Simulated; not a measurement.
# HfTaCN: energies, forces and stress near the listed structure

Aim: see how energy, forces, stress and gap of HfTaCN answer to further strains and shifts, swapped elements, distortions that keep the symmetry. Nothing is relaxed unless a step says so.

Computed with an electronic-structure code (DFT PBEsol, scalar-relativistic, plane waves, PAW, unless a step's input says otherwise).

### 1 The system as given

It takes space group R3m (No. 160, trigonal). The conventional cell has a = 3.194 Å, b = 3.194 Å, c = 15.716 Å, α = 90.00°, β = 90.00°, γ = 120.00°. Hf (site symmetry 3m) is surrounded by 3 C at 2.26 Å and 3 N at 2.30 Å. Ta (site symmetry 3m) has 3 C at 2.21 Å and 3 N at 2.28 Å as nearest neighbours. C (site symmetry 3m) has 3 Ta at 2.21 Å and 3 Hf at 2.26 Å as nearest neighbours. N (site symmetry 3m) is surrounded by 3 Ta at 2.28 Å and 3 Hf at 2.30 Å.

As a file:

```cif
data_structure
_symmetry_space_group_name_H-M 'R3m:H'
_symmetry_Int_Tables_number 160
_cell_length_a 3.1939
_cell_length_b 3.1939
_cell_length_c 15.7160
_cell_angle_alpha 90.000
_cell_angle_beta 90.000
_cell_angle_gamma 120.000
_cell_volume 138.84
loop_
_atom_site_label
_atom_site_type_symbol
_atom_site_symmetry_multiplicity
_atom_site_Wyckoff_symbol
_atom_site_fract_x
_atom_site_fract_y
_atom_site_fract_z
_atom_site_occupancy
Hf1 Hf 3 a 0.66667 0.33333 0.08041 1
Ta1 Ta 3 a 0.00000 0.00000 0.25366 1
C1 C 3 a 0.66667 0.33333 0.33086 1
N1 N 3 a 0.33333 0.66667 0.16840 1
```

The structure comes from the Materials Project (structure only).

### 2 One element swapped, cell strained: Hf → Ir, first probe

What differs from the listed cell: Ir takes all sites of Hf, and lengths are scaled by 0.959 as a first guess of the size; strain xx, yy, zz, yz, xz, xy = +0.5, +0.5, +6.5, +0.0, +0.0, +0.0 %; atoms moved by 0.06 Å root mean square, at most 0.10 Å.

Input file input.yaml:

```yaml
crystal:
  lattice:
    - [1.5388395597, 0.888449434, 5.3493019896]
    - [-1.5388395597, 0.888449434, 5.3493019896]
    - [0.0, -1.776898868, 5.3493019896]
  atoms:
    - { symbol: Ir, position: [0.2487153078, 0.2487153078, 0.2487153078], spin: 1.0 }
    - { symbol: Ta, position: [0.7457168759, 0.7457168759, 0.7457168759] }
    - { symbol: C, position: [0.0086668775, 0.0086668775, 0.0086668775] }
    - { symbol: "N", position: [0.4969009388, 0.4969009388, 0.4969009388] }
basis:
  ecutwfc: 420
kpoints:
  mp_grid: { grid: [6, 6, 6] }
hamiltonian:
  xc: pbesol
scf:
  occupations: { method: gaussian, width: 0.1 }
  lower_state_search: "off"
output:
  forces: true
  stress: true
  eigenvalues: true
  populations: true
magnetization:
  spin_polarized: true
```

Launch:

```sh
$ dft run input.yaml --threads 1 --pin off --max-ram 1331MiB --backend cpu --events-out ev --progress --plain --runs-dir out
```

The program printed (excerpt; [...] marks lines left out):

```text
Warning: RAYON_NUM_THREADS=1 ignored (pool sized by the plan → 1); use --threads N
[...]
Pseudopotentials: kind: paw
Pseudopotential: Ir, paw, valence charge 17, recommended cutoff 420 eV (normal), Ir.paw
Pseudopotential: Ta, paw, valence charge 13, recommended cutoff 420 eV (normal), Ta.paw
Pseudopotential: C, paw, valence charge 4, recommended cutoff 420 eV (normal), C.paw
Pseudopotential: N, paw, valence charge 5, recommended cutoff 420 eV (normal), N.paw
Functional definition: PBEsol
[...]
Crystal: 4 atoms, lattice volume = 43.881 Å³
Basis set: ecut = 420 eV, 851 PW (Γ), FFT grids on a1−a3, a2−a3, a3, exchange–correlation on 48×48×80 points (8 copies of the dense FFT grid, shifted against one another)
Bands: 24, of which v1, the nominal top of the filled ones, is band 20 counted from 1 (19 counted from 0)
Symmetry: 6 space group operations
Space group: R3m (ITA 160), of the structure as read, at distance tolerance 3.5e-5 Å
Magnetic group: BNS 160.65 (UNI 1295), of the structure as read, at distance tolerance 3.5e-5 Å
k-points: 32 of 216 (time reversal used)
[...]
Starting moments: Σ|m| = 1 μB on 1 of 4 sites
[...]
SCF iter   1: F=—  HF=-22237.033878 eV  |F-HF|=—  |Δ(HF+E_count)|=         —  Δρ=1.37e-1 (↑1.37e-1 ↓1.07e-1)  dr2=9.29e1  dr2_m=2.06e-1  M=0.480 μB ∫|m|=0.533 μB  β_m=0.30  ethr=3.10e-3  ⟨swp⟩=5.8  Hψ=5997  notcnv=0
[...]
spin=Collinear: Kerker preconditioning applied to the charge; magnetization (m = ρ↑ − ρ↓) channel mixes plain (no charge-response kernel on spin).
[...]
WARN: the starting moments were not kept: the SCF closed with an absolute magnetisation of 7.4e-6 μB, where they sum to 1 μB in size (1 site). That is at most 0.1 of that sum. Measured as dr2_m measures the in/out step, that magnetisation stands 6.8e-12 eV from none, at or under the [...]
SCF converged after 16 iterations
Magnetization: 0.0000 μB (19.5000 up, 19.5000 down)
Absolute magnetization: 0.0000 μB (∫|ρ↑−ρ↓|, with the PAW one-centre terms)
Spin contamination: 0.0000 ħ² per cell (⟨S²⟩ above its minimum at these occupations)
Per-site moments (μB) at R_I (Å): [(1.5301625652583438e-6, 0.9246382524484646), (1.631694881547977e-6, 0.8685208153635271), (-7.295760907936197e-7, 0.8685208153635271), (-4.993863014919218e-7, 0.9221006524044386)]
Free energy (F): -22228.932792 eV
[...]
E sigma→0 (E₀):  -22228.926540 eV
Entropy (-TS):   -0.012504 eV (-3.126 meV/atom)
Fermi energy:    20.215110 eV
[...]
--- Forces (eV/Å), atoms counted from 1 ---
  atom   1  Ir     0.00000000    -0.00000000     1.88096136
  atom   2  Ta     0.00000000     0.00000000     0.78184077
  atom   3  C      0.00000000    -0.00000000    -2.53582852
  atom   4  N      0.00000000    -0.00000000    -0.12697174
[...]
--- Stress (GPa, compression-positive) ---
        4.806237       0.000000       0.000000
        0.000000       4.806237      -0.000000
        0.000000      -0.000000     -26.499191
  P = ⅓ Tr σ = -5.6289 GPa (-56.289 kbar)
--- Band table (eV; the first three rows and the last of 64) ---
[... band rows left out ...]
[...]
--- Löwdin populations: 4 sites ---
  site symbol       q [e]    m [muB]
     0     Ir     16.2063     0.0000
     1     Ta     12.0941     0.0000
     2      C      4.7691    -0.0000
     3      N      5.7646    -0.0000
  spilling = 0.004254 (of n_electrons = 39.000000)
```

Run time: 21 s. Hardware: 1 thread of an x86-64 CPU, shared host; peak memory 0.4 GiB.

Site by site:

```tsv
atom	Löwdin electrons
Ir1	16.21
Ta2	12.09
C3	4.77
N4	5.76
```

The Löwdin counts miss 0.17 of the 39 electrons, which the atomic orbitals do not span, so they are no charges.

### 3 Substitution of an element, cell strained: Hf → Ir

Input file input.yaml:

```yaml
crystal:
  lattice:
    - [1.5388395597, 0.888449434, 5.3493019896]
    - [-1.5388395597, 0.888449434, 5.3493019896]
    - [0.0, -1.776898868, 5.3493019896]
  atoms:
    - { symbol: Ir, position: [0.2487153078, 0.2487153078, 0.2487153078] }
    - { symbol: Ta, position: [0.7457168759, 0.7457168759, 0.7457168759] }
    - { symbol: C, position: [0.0086668775, 0.0086668775, 0.0086668775] }
    - { symbol: "N", position: [0.4969009388, 0.4969009388, 0.4969009388] }
basis:
  ecutwfc: 420
kpoints:
  mp_grid: { grid: [15, 15, 15] }
hamiltonian:
  xc: pbesol
scf:
  occupations: { method: gaussian, width: 0.1 }
output:
  forces: true
  stress: true
  eigenvalues: true
```

Launch:

```sh
$ dft run input.yaml --threads 1 --pin off --max-ram 1331MiB --backend cpu --events-out ev --progress --plain --runs-dir out
```

The program printed (excerpt; [...] marks lines left out):

```text
Warning: RAYON_NUM_THREADS=1 ignored (pool sized by the plan → 1); use --threads N
[...]
Pseudopotentials: kind: paw
Pseudopotential: Ir, paw, valence charge 17, recommended cutoff 420 eV (normal), Ir.paw
Pseudopotential: Ta, paw, valence charge 13, recommended cutoff 420 eV (normal), Ta.paw
Pseudopotential: C, paw, valence charge 4, recommended cutoff 420 eV (normal), C.paw
Pseudopotential: N, paw, valence charge 5, recommended cutoff 420 eV (normal), N.paw
Functional definition: PBEsol
[...]
Crystal: 4 atoms, lattice volume = 43.881 Å³
Basis set: ecut = 420 eV, 851 PW (Γ), FFT grids on a1−a3, a2−a3, a3, exchange–correlation on 48×48×80 points (8 copies of the dense FFT grid, shifted against one another)
Bands: 24, of which v1, the nominal top of the filled ones, is band 20 counted from 1 (19 counted from 0)
Symmetry: 6 space group operations
[...]
SCF iter   1: F=—  HF=-22228.937212 eV  |F-HF|=—  |Δ(HF+E_count)|=         —  Δρ=1.34e-2  dr2=6.02e-2  ethr=1.77e-3  ⟨swp⟩=5.2  Hψ=31931  notcnv=0
[...]
SCF iter   6: F=-22228.926778 eV  HF=-22228.926778 eV  |F-HF|=5.59e-8  |Δ(HF+E_count)|=   3.00e-7  Δρ=1.03e-5  dr2=8.72e-8  ethr=2.56e-10  ⟨swp⟩=6.4  Hψ=36841  notcnv=0
[...]
SCF converged after 6 iterations
Free energy (F): -22228.926778 eV
[...]
E sigma→0 (E₀):  -22228.919480 eV
Entropy (-TS):   -0.014596 eV (-3.649 meV/atom)
Fermi energy:    20.188175 eV
[...]
--- Forces (eV/Å), atoms counted from 1 ---
  atom   1  Ir     0.00000000    -0.00000000     1.76992992
  atom   2  Ta     0.00000000     0.00000000     0.67060688
  atom   3  C      0.00000000    -0.00000000    -2.44813999
  atom   4  N      0.00000000    -0.00000000     0.00732406
[...]
--- Stress (GPa, compression-positive) ---
        4.673900       0.000000      -0.000000
        0.000000       4.673900      -0.000000
       -0.000000      -0.000000     -26.589407
  P = ⅓ Tr σ = -5.7472 GPa (-57.472 kbar)
--- Band table (eV; the first three rows and the last of 344) ---
[... band rows left out ...]
[...]
```

It took 46 s on 1 thread of an x86-64 CPU, shared host; peak memory 0.64 GiB.

[end of part 1 of 2]
